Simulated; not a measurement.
This script drives the program through its Python package.

`reaction_snpbse2.py`
```python
"""Reaction energy of SnPbSe2 from SnSe and PbSe, after relaxing cells and atoms."""

from collections import Counter
import warnings

import dft as az
import numpy as np
from pymatgen.analysis.reaction_calculator import ComputedReaction
from pymatgen.entries.computed_entries import ComputedEntry

FUNCTIONAL = "PBEsol"
K_SPACING = 0.34
FILLING = "fixed"

PHASES = {
    "SnPbSe2 R-3m": (
        [(2.157312, 1.245524, 7.044719), (-2.157312, 1.245524, 7.044719), (0.0, -2.491049, 7.044719)],
        [
            ("Sn", (0.5, 0.5, 0.5)),
            ("Pb", (0.0, 0.0, 0.0)),
            ("Se", (0.75256, 0.75256, 0.75256)),
            ("Se", (0.24744, 0.24744, 0.24744)),
        ],
    ),
    "SnSe Fm-3m": (
        [(0.0, 3.01, 3.01), (3.01, 0.0, 3.01), (3.01, 3.01, 0.0)],
        [
            ("Sn", (0.0, 0.0, 0.0)),
            ("Se", (0.5, 0.5, 0.5)),
        ],
    ),
    "PbSe Fm-3m": (
        [(0.0, 3.06065, 3.06065), (3.06065, 0.0, 3.06065), (3.06065, 3.06065, 0.0)],
        [
            ("Pb", (0.0, 0.0, 0.0)),
            ("Se", (0.5, 0.5, 0.5)),
        ],
    ),
}


def build(vectors, sites):
    crystal = az.Crystal(lattice=az.Lattice.of(vectors))
    for symbol, position in sites:
        crystal = crystal.atom(symbol, position)
    return crystal


def ground_state(name, crystal):
    calc = (
        crystal.calculation()
        .accuracy("medium")
        .scf(self_checks="high")
        .basis(24 * az.Ha)
        .functional(FUNCTIONAL)
        .kpoints(spacing=K_SPACING)
        .occupations(FILLING)
        .stress()
    )
    calc = calc.relax(force_tolerance=0.03, max_steps=60, cell=True)
    return calc.run()


def counts(outcome):
    return Counter(site.symbol for site in outcome.lattice.sites)


def volume_per_atom(outcome):
    return abs(np.linalg.det(outcome.lattice.cell_ang)) / len(outcome.lattice.sites)

warnings.simplefilter("ignore", az.DeckWarning)

phases = {name: build(*cell) for name, cell in PHASES.items()}

done = {name: ground_state(name, crystal) for name, crystal in phases.items()}

entry = {name: ComputedEntry(dict(counts(o)), o.report["free_energy_ev"]) for name, o in done.items()}
reaction = ComputedReaction([entry["SnSe Fm-3m"], entry["PbSe Fm-3m"]], [entry["SnPbSe2 R-3m"]])
reaction.normalize_to(entry["SnPbSe2 R-3m"].composition.reduced_composition)
print(reaction)
print("energy per formula unit of the product:", round(reaction.calculated_reaction_energy, 4), "eV")
for name, o in done.items():
    print(f"  {name:18s} {volume_per_atom(o):7.3f} A^3/atom")
```

It is started by `python reaction_snpbse2.py`. Estimate its wall time and peak memory on 1 thread of Arm Neoverse V2 (shared host).

It took about 55 s, with a peak of 0.76 GiB, for 3 runs of the engine.

Running `python reaction_snpbse2.py` prints:
```text
SnSe + PbSe -> SnPbSe2
energy per formula unit of the product: 0.0378 eV
  SnPbSe2 R-3m        27.263 A^3/atom
  SnSe Fm-3m          26.101 A^3/atom
  PbSe Fm-3m          28.384 A^3/atom
```

Reading the output:
- The settings weren't tested for convergence.
- Spin-orbit coupling, which matters for elements this heavy, is left out.
- The cells come from databases of deposited and of computed structures, and not all need be stable phases.
- The reactants and the product are the structures named, not necessarily the lowest of each compound, so sign and change of volume hang on that choice. A semilocal functional's error on such energies is often 0.05 to 0.1 eV an atom, and 0.1 to 0.3 eV against gases such as O2 or F2.
